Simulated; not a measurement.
# Zn: uniaxial strain along a, part 2 of 4

How does Zn answer uniaxial strain along a between -3 and +3 %? At each strain the lengths of b and c and the atoms relax, the angles are held, within the symmetry that is left.

DFT r2SCAN, scalar-relativistic, plane waves, PAW. Earlier steps stand in the parts before.

### Step 3. At +1.0 %

File input.yaml:

```yaml
crystal:
  lattice:
    - [2.6212112602, 0.0, 0.0]
    - [-1.3106056301, 2.2419410407, 0.0]
    - [0.0, 0.0, 4.9782291832]
  atoms:
    - { symbol: Zn, position: [0.3333333333, 0.6666666667, 0.25] }
    - { symbol: Zn, position: [0.6666666667, 0.3333333333, 0.75] }
basis:
  ecutwfc: 500
kpoints:
  mp_grid: { grid: [24, 24, 10] }
hamiltonian:
  xc: r2scan
scf:
  occupations: { method: gaussian, width: 0.1 }
output:
  forces: true
  stress: true
  eigenvalues: true
relax:
  adjacent_minimum: "off"
  f_tol: 0.008
  max_steps: 40
  cell: { stress_tol: 0.015, fix: [a, angles] }
```

The run is started by

```console
> dft run input.yaml --threads 1 --pin off --max-ram 2560MiB --backend cpu --events-out ev --progress --plain --runs-dir out
```

The log of the run:

```text
Warning: crystal.symmetry: narrowed to the stabiliser of the fixed cell quantities (relax.cell.fix) — unitary ops 8 → 4. The narrowing is safe, since a smaller group never makes results wrong: the run goes on under it, on as many k-points as the starting group would need, or more. Excluded: 4 operations that would move a fixed cell quantity at a test strain (relax.cell.fix fixes a, alpha, beta, gamma). The cell can leave their symmetry as it relaxes.
Warning: RAYON_NUM_THREADS=1 ignored (pool sized by the plan → 1); use --threads N
Engine: dft, aarch64-unknown-linux-gnu
Pseudopotentials: kind: paw
Pseudopotential: Zn, paw, valence charge 12, recommended cutoff 500 eV (meta_gga), Zn.paw
Functional definition: r2SCAN
  parameter k0 = 0.174
  parameter k1 = 0.065
  parameter a1 = 4.9479
  exchange = r2scan_x(k0 = k0, k1 = k1, a1 = a1)
  correlation = r2scan_c
Crystal: 2 atoms, lattice volume = 29.255 Å³
Basis set: ecut = 500 eV, 735 PW (Γ), exchange–correlation on 80×80×160 points (64 copies of the dense FFT grid, shifted against one another)
Bands: 16, of which v1, the nominal top of the filled ones, is band 12 counted from 1 (11 counted from 0)
Symmetry: 4 space group operations
k-points: 1740 of 5760
Non-local potential: Zn, projectors of the file, l = 0: 2, l = 1: 2, l = 2: 3, l = 3: 1
PAW form: soft (Blöchl's): semilocal exchange-correlation on the pseudo side does not see the compensation charge
PAW frozen core: Zn, regenerated for the run's functional (the file was generated under x = pbe(κ = 0.804, μ = 0.2195149727645171), c = pbe(β = 0.06672455060314922))
PAW one-centre angular grid: Zn, 590 points (default); XC on 261 of its mesh's 2673 points in the sphere
Initial density: superposition of atomic densities (neutral atoms: chi_scale 0, normalization atom), corrected by the library's trained network
Initial wavefunctions: pseudopotential atomic-orbital guess
Functional: x = r2scan, c = r2scan; τ floored in thin density (d = 2e-4 eV/Å³)
SCF iter   1: F=—  HF=-6651.359444 eV  |F-HF|=—  |Δ(HF+E_count)|=         —  Δρ=2.26e-2  dr2=7.34e-2  dr2_τ=2.39e-3  ethr=1.77e-3  ⟨swp⟩=5.0  Hψ=142953  notcnv=0
preconditioner: auto → none  [metal: Δε(μ)=0.030 eV  Ē_g=14.271 eV  σ=0.100 eV  W_gap=0.17  n_scr=4 (ndim 8)  ℏωp=33.6 eV  f_vac=0.000  D(μ)=0.29/eV (n_scr^D=2)  sad-step TF]
SCF iter   2: F=—  HF=-6651.347357 eV  |F-HF|=—  |Δ(HF+E_count)|=   1.21e-2  Δρ=1.29e-3  dr2=2.88e-4  dr2_τ=3.35e-4  ethr=3.06e-4  ⟨swp⟩=2.0  Hψ=69361  notcnv=0  defer=117
SCF iter   3: F=—  HF=-6651.344283 eV  |F-HF|=—  |Δ(HF+E_count)|=   3.07e-3  Δρ=2.67e-3  dr2=1.12e-3  dr2_τ=2.98e-6  ethr=1.20e-6  ⟨swp⟩=3.5  Hψ=66375  notcnv=0  defer=117
SCF iter   4: F=—  HF=-6651.343863 eV  |F-HF|=—  |Δ(HF+E_count)|=   4.19e-4  Δρ=1.85e-4  dr2=3.37e-6  dr2_τ=1.88e-7  ethr=1.20e-6  ⟨swp⟩=2.0  Hψ=48630  notcnv=0  defer=117
SCF iter   5: F=—  HF=-6651.343876 eV  |F-HF|=—  |Δ(HF+E_count)|=   1.25e-5  Δρ=5.48e-5  dr2=5.26e-7  dr2_τ=4.18e-9  ethr=1.41e-8  ⟨swp⟩=2.0  Hψ=48826  notcnv=0  defer=117
SCF iter   6: F=-6651.343877 eV  HF=-6651.343877 eV  |F-HF|=8.57e-9  |Δ(HF+E_count)|=   1.14e-6  Δρ=1.74e-5  dr2=5.55e-8  dr2_τ=1.86e-10  ethr=4.17e-10  ⟨swp⟩=6.4  Hψ=146419  notcnv=0
SCF 1 converged in 6 iterations: F = -6651.343877 eV  dr2 = 5.55e-8
relax step   1: F+E_penalty+E_count = -6651.34387705 eV  Δ(F+E_penalty+E_count) = +0.000e0 eV  max|allowed force component| = 1.224e-4 eV/Å  Δτ_max = 0.0000 Å  P = -0.576 GPa  Ω = 29.255 Å³  fix = [a, alpha, beta, gamma]  reactions: a -1.663 GPa; gamma -0.153 GPa/rad  (6 SCF iters, dr2 threshold 1.00e-7 eV, accepted)
Crystal: 2 atoms, lattice volume = 29.201 Å³
Initial density: handed on by an earlier stage of this run
Initial wavefunctions: those handed on with the density
iter 1 solved again at ethr=1.04e-7 eV; its pass at ethr=3.10e-3 eV (dr2=2.48e-5 eV) is discarded
SCF iter   1: F=—  HF=-6651.344040 eV  |F-HF|=—  |Δ(HF+E_count)|=         —  Δρ=2.58e-4  dr2=2.57e-5  dr2_τ=3.98e-5  ethr=1.04e-7  ⟨swp⟩=2.6  Hψ=174513  notcnv=0
preconditioner: auto → none  [metal: Δε(μ)=0.025 eV  Ē_g=14.051 eV  σ=0.100 eV  W_gap=0.14  n_scr=4 (ndim 8)  ℏωp=33.7 eV  f_vac=0.000  D(μ)=0.31/eV (n_scr^D=2)]
SCF iter   2: F=—  HF=-6651.344192 eV  |F-HF|=—  |Δ(HF+E_count)|=   1.51e-4  Δρ=1.17e-4  dr2=1.75e-6  dr2_τ=4.27e-8  ethr=1.04e-7  ⟨swp⟩=2.0  Hψ=48561  notcnv=0
SCF iter   3: F=—  HF=-6651.344192 eV  |F-HF|=—  |Δ(HF+E_count)|=   2.88e-7  Δρ=3.66e-5  dr2=3.05e-7  dr2_τ=7.19e-9  ethr=8.33e-10  ⟨swp⟩=7.0  Hψ=176754  notcnv=0
SCF iter   4: F=-6651.344192 eV  HF=-6651.344192 eV  |F-HF|=1.13e-7  |Δ(HF+E_count)|=   1.38e-7  Δρ=2.16e-5  dr2=7.10e-8  dr2_τ=1.13e-9  ethr=8.33e-10  ⟨swp⟩=5.5  Hψ=139918  notcnv=0
SCF 2 converged in 4 iterations: F = -6651.344192 eV  dr2 = 7.10e-8
relax step   2: F+E_penalty+E_count = -6651.34419222 eV  Δ(F+E_penalty+E_count) = -3.152e-4 eV  max|allowed force component| = 2.155e-4 eV/Å  Δτ_max = 0.0002 Å  P = -0.534 GPa  Ω = 29.201 Å³  energy of the carried Pulay correction = +1.951e-5 eV  fix = [a, alpha, beta, gamma]  reactions: a -1.564 GPa; gamma -0.190 GPa/rad  (4 SCF iters, dr2 threshold 2.00e-7 eV, accepted)
Crystal: 2 atoms, lattice volume = 29.093 Å³
Basis set: ecut = 500 eV, 737 PW (Γ), exchange–correlation on 80×80×160 points (64 copies of the dense FFT grid, shifted against one another)
iter 1 solved again at ethr=5.14e-7 eV; its pass at ethr=3.10e-3 eV (dr2=1.23e-4 eV) is discarded
SCF iter   1: F=—  HF=-6651.343892 eV  |F-HF|=—  |Δ(HF+E_count)|=         —  Δρ=5.75e-4  dr2=1.24e-4  dr2_τ=1.74e-4  ethr=5.14e-7  ⟨swp⟩=3.2  Hψ=191158  notcnv=0
preconditioner: auto → none  [metal: Δε(μ)=0.006 eV  Ē_g=14.064 eV  σ=0.100 eV  W_gap=0.03  n_scr=4 (ndim 8)  ℏωp=33.7 eV  f_vac=0.000  D(μ)=0.32/eV (n_scr^D=2)]
SCF iter   2: F=—  HF=-6651.344523 eV  |F-HF|=—  |Δ(HF+E_count)|=   6.31e-4  Δρ=2.48e-4  dr2=7.75e-6  dr2_τ=2.04e-7  ethr=5.14e-7  ⟨swp⟩=2.0  Hψ=48493  notcnv=0
SCF iter   3: F=—  HF=-6651.344525 eV  |F-HF|=—  |Δ(HF+E_count)|=   2.16e-6  Δρ=8.50e-5  dr2=1.66e-6  dr2_τ=3.60e-8  ethr=3.23e-8  ⟨swp⟩=2.0  Hψ=48746  notcnv=0
SCF iter   4: F=—  HF=-6651.344526 eV  |F-HF|=—  |Δ(HF+E_count)|=   5.89e-7  Δρ=4.78e-5  dr2=3.65e-7  dr2_τ=5.56e-9  ethr=6.92e-9  ⟨swp⟩=2.0  Hψ=48667  notcnv=0
SCF iter   5: F=-6651.344527 eV  HF=-6651.344527 eV  |F-HF|=4.25e-8  |Δ(HF+E_count)|=   6.40e-7  Δρ=1.29e-5  dr2=3.44e-8  dr2_τ=3.40e-10  ethr=8.33e-10  ⟨swp⟩=5.9  Hψ=144808  notcnv=0
SCF 3 converged in 5 iterations: F = -6651.344527 eV  dr2 = 3.44e-8
relax step   3: F+E_penalty+E_count = -6651.34452662 eV  Δ(F+E_penalty+E_count) = -3.344e-4 eV  max|allowed force component| = 2.639e-4 eV/Å  Δτ_max = 0.0005 Å  P = -0.451 GPa  Ω = 29.093 Å³  energy of the carried Pulay correction = +5.911e-5 eV  fix = [a, alpha, beta, gamma]  reactions: a -1.336 GPa; gamma -0.284 GPa/rad  (5 SCF iters, dr2 threshold 2.00e-7 eV, accepted)
[... 9 lines left out ...]
relax step   4: F+E_penalty+E_count = -6651.34454099 eV  Δ(F+E_penalty+E_count) = -1.438e-5 eV  max|allowed force component| = 1.592e-4 eV/Å  Δτ_max = 0.0003 Å  P = -0.419 GPa  Ω = 29.068 Å³  energy of the carried Pulay correction = +6.790e-5 eV  fix = [a, alpha, beta, gamma]  reactions: a -1.287 GPa; gamma -0.307 GPa/rad  (5 SCF iters, dr2 threshold 6.32e-9 eV, accepted)
[... 9 lines left out ...]
relax step   5: F+E_penalty+E_count = -6651.34453739 eV  Δ(F+E_penalty+E_count) = +3.606e-6 eV  max|allowed force component| = 1.513e-4 eV/Å  Δτ_max = 0.0003 Å  P = -0.446 GPa  Ω = 29.080 Å³  energy of the carried Pulay correction = +6.414e-5 eV  fix = [a, alpha, beta, gamma]  reactions: a -1.307 GPa; gamma -0.298 GPa/rad  (5 SCF iters, dr2 threshold 8.21e-10 eV, accepted)
Crystal: 2 atoms, lattice volume = 29.075 Å³
iter 1 solved again at ethr=3.36e-10 eV; its pass at ethr=3.10e-3 eV (dr2=8.07e-8 eV) is discarded
SCF iter   1: F=—  HF=-6651.344538 eV  |F-HF|=—  |Δ(HF+E_count)|=         —  Δρ=1.84e-5  dr2=6.85e-8  dr2_τ=2.63e-7  ethr=3.36e-10  ⟨swp⟩=3.0  Hψ=189509  notcnv=0
preconditioner: auto → none  [metal: Δε(μ)=0.006 eV  Ē_g=14.070 eV  σ=0.100 eV  W_gap=0.03  n_scr=4 (ndim 8)  ℏωp=33.7 eV  f_vac=0.000  D(μ)=0.31/eV (n_scr^D=2)]
SCF iter   2: F=—  HF=-6651.344539 eV  |F-HF|=—  |Δ(HF+E_count)|=   6.52e-7  Δρ=9.34e-6  dr2=1.47e-8  dr2_τ=3.19e-10  ethr=2.85e-10  ⟨swp⟩=2.0  Hψ=48777  notcnv=0
SCF iter   3: F=—  HF=-6651.344539 eV  |F-HF|=—  |Δ(HF+E_count)|=   5.91e-9  Δρ=3.78e-6  dr2=3.23e-9  dr2_τ=1.35e-11  ethr=6.11e-11  ⟨swp⟩=2.0  Hψ=46296  notcnv=0
SCF iter   4: F=-6651.344539 eV  HF=-6651.344539 eV  |F-HF|=1.53e-10  |Δ(HF+E_count)|=  9.66e-10  Δρ=1.41e-6  dr2=2.83e-10  dr2_τ=9.92e-12  ethr=5.24e-12  ⟨swp⟩=4.4  Hψ=99408  notcnv=0
SCF 6 converged in 4 iterations: F = -6651.344539 eV  dr2 = 2.83e-10
relax step   6: F+E_penalty+E_count = -6651.34453912 eV  Δ(F+E_penalty+E_count) = -1.734e-6 eV  max|allowed force component| = 1.712e-5 eV/Å  Δτ_max = 0.0001 Å  P = -0.433 GPa  Ω = 29.075 Å³  energy of the carried Pulay correction = +6.561e-5 eV  fix = [a, alpha, beta, gamma]  reactions: a -1.299 GPa; gamma -0.301 GPa/rad  (4 SCF iters, dr2 threshold 1.26e-9 eV, accepted)
Basis set: ecut = 500 eV, 737 PW (Γ), exchange–correlation on 80×80×144 points (64 copies of the dense FFT grid, shifted against one another)
Initial wavefunctions: pseudopotential atomic-orbital guess (no wavefunctions were taken with the density)
iter 1 solved again at ethr=9.00e-10 eV; its pass at ethr=3.10e-3 eV (dr2=2.16e-7 eV) is discarded
SCF iter   1: F=—  HF=-6651.344466 eV  |F-HF|=—  |Δ(HF+E_count)|=         —  Δρ=8.60e-5  dr2=5.09e-8  dr2_τ=3.08e-8  ethr=9.00e-10  ⟨swp⟩=4.3  Hψ=242319  notcnv=0
preconditioner: auto → none  [metal: Δε(μ)=0.006 eV  Ē_g=14.071 eV  σ=0.100 eV  W_gap=0.04  n_scr=4 (ndim 8)  ℏωp=33.7 eV  f_vac=0.000  D(μ)=0.31/eV (n_scr^D=2)]
Step cancelled. What follows is not a result of the run: it is the report of the last solve that finished, which converged after 4 SCF iterations.
Free energy (F): -6651.344539 eV
Harris-Foulkes:  -6651.344539 eV  (|F-HF|=1.53e-10)
Internal energy: -6651.342997 eV  (E = F + TS)
E sigma→0 (E₀):  -6651.343768 eV
Entropy (-TS):   -0.001542 eV (-0.771 meV/atom)
Fermi energy:    11.523357 eV
--- Per-component energies (eV) ---
  E_band       = 100.820220
  E_kinetic    = 261.532232
  E_local      = -3027.918183  (includes V_loc(G=0)·N_el)
  E_nonlocal   = 1226.773787
  E_hartree    = 1275.285993
  E_xc         = -249.587785
  E_vxc        = -110.165336  (∫ρ·V_xc dr)
  E_paw        = -3691.602307  (= ΣΔE_a)
  E_vpaw       = -806.398677  (= ΣTr[D̂ρ^β])
  E_aug_tail   = -0.000065  (compensation charges beyond the density's cutoff)
  E_vtau       = 6.424703  (kinetic-family band-sum trace: ∫τ·v_τ [+ j·A + Jᵃ·Aᵃ] dr)
  E_ewald      = -2445.461431
  E_core_change = -0.365237  (= ΣΔE_core)
  E_smearing   = -0.001542  (= −TS)
  E_closure    = -0.000000  (closes the sum)
  Σ components = -6651.344539   (vs F -6651.344539, Δ=0.00e0)
--- Forces (eV/Å), atoms counted from 1 ---
  atom   1  Zn     0.00001712     0.00000849     0.00000000
  atom   2  Zn    -0.00001712    -0.00000849     0.00000000
  max |Σ_I F_I| component: 0.00e0 eV/Å
--- Stress (GPa, compression-positive) ---
       -1.474281       0.226463       0.000000
        0.226463       0.086473       0.000000
        0.000000       0.000000      -0.052644
  P = ⅓ Tr σ = -0.4802 GPa (-4.802 kbar)
--- Band table (eV; the first three rows and the last of 1740) ---
  k-point 0: bands = ["0.3513", "2.3972", "3.2306", "3.4950", "3.5363", "3.5480", "3.5872", "3.9466", "3.9540", "4.1567", "4.1637", "7.4906", "8.3145", "25.6868", "29.4367", "30.8053"]
  k-point 1: bands = ["0.4148", "2.3870", "3.2321", "3.4945", "3.5356", "3.5452", "3.5845", "3.9536", "3.9611", "4.1530", "4.1600", "6.5681", "9.3799", "24.5075", "30.6132", "30.8754"]
  k-point 2: bands = ["0.6025", "2.3485", "3.2402", "3.4936", "3.5345", "3.5377", "3.5770", "3.9732", "3.9808", "4.1419", "4.1490", "5.4858", "10.8975", "22.4568", "31.0607", "31.2724"]
  k-point 1739: bands = ["2.6760", "2.6760", "3.0307", "3.0307", "3.9142", "3.9142", "4.1225", "4.1225", "4.3919", "4.3919", "9.4362", "9.4362", "11.9637", "11.9637", "22.3297", "22.3297"]
End of that report.
Error: SIGTERM received: cancelled by the caller after 1 completed SCF iterations
```

It took 11 min on 1 thread of Arm Neoverse V1, shared host.

Time ran out before the run ended; nothing from it is used below.

(Continued in part 3 of 4.)
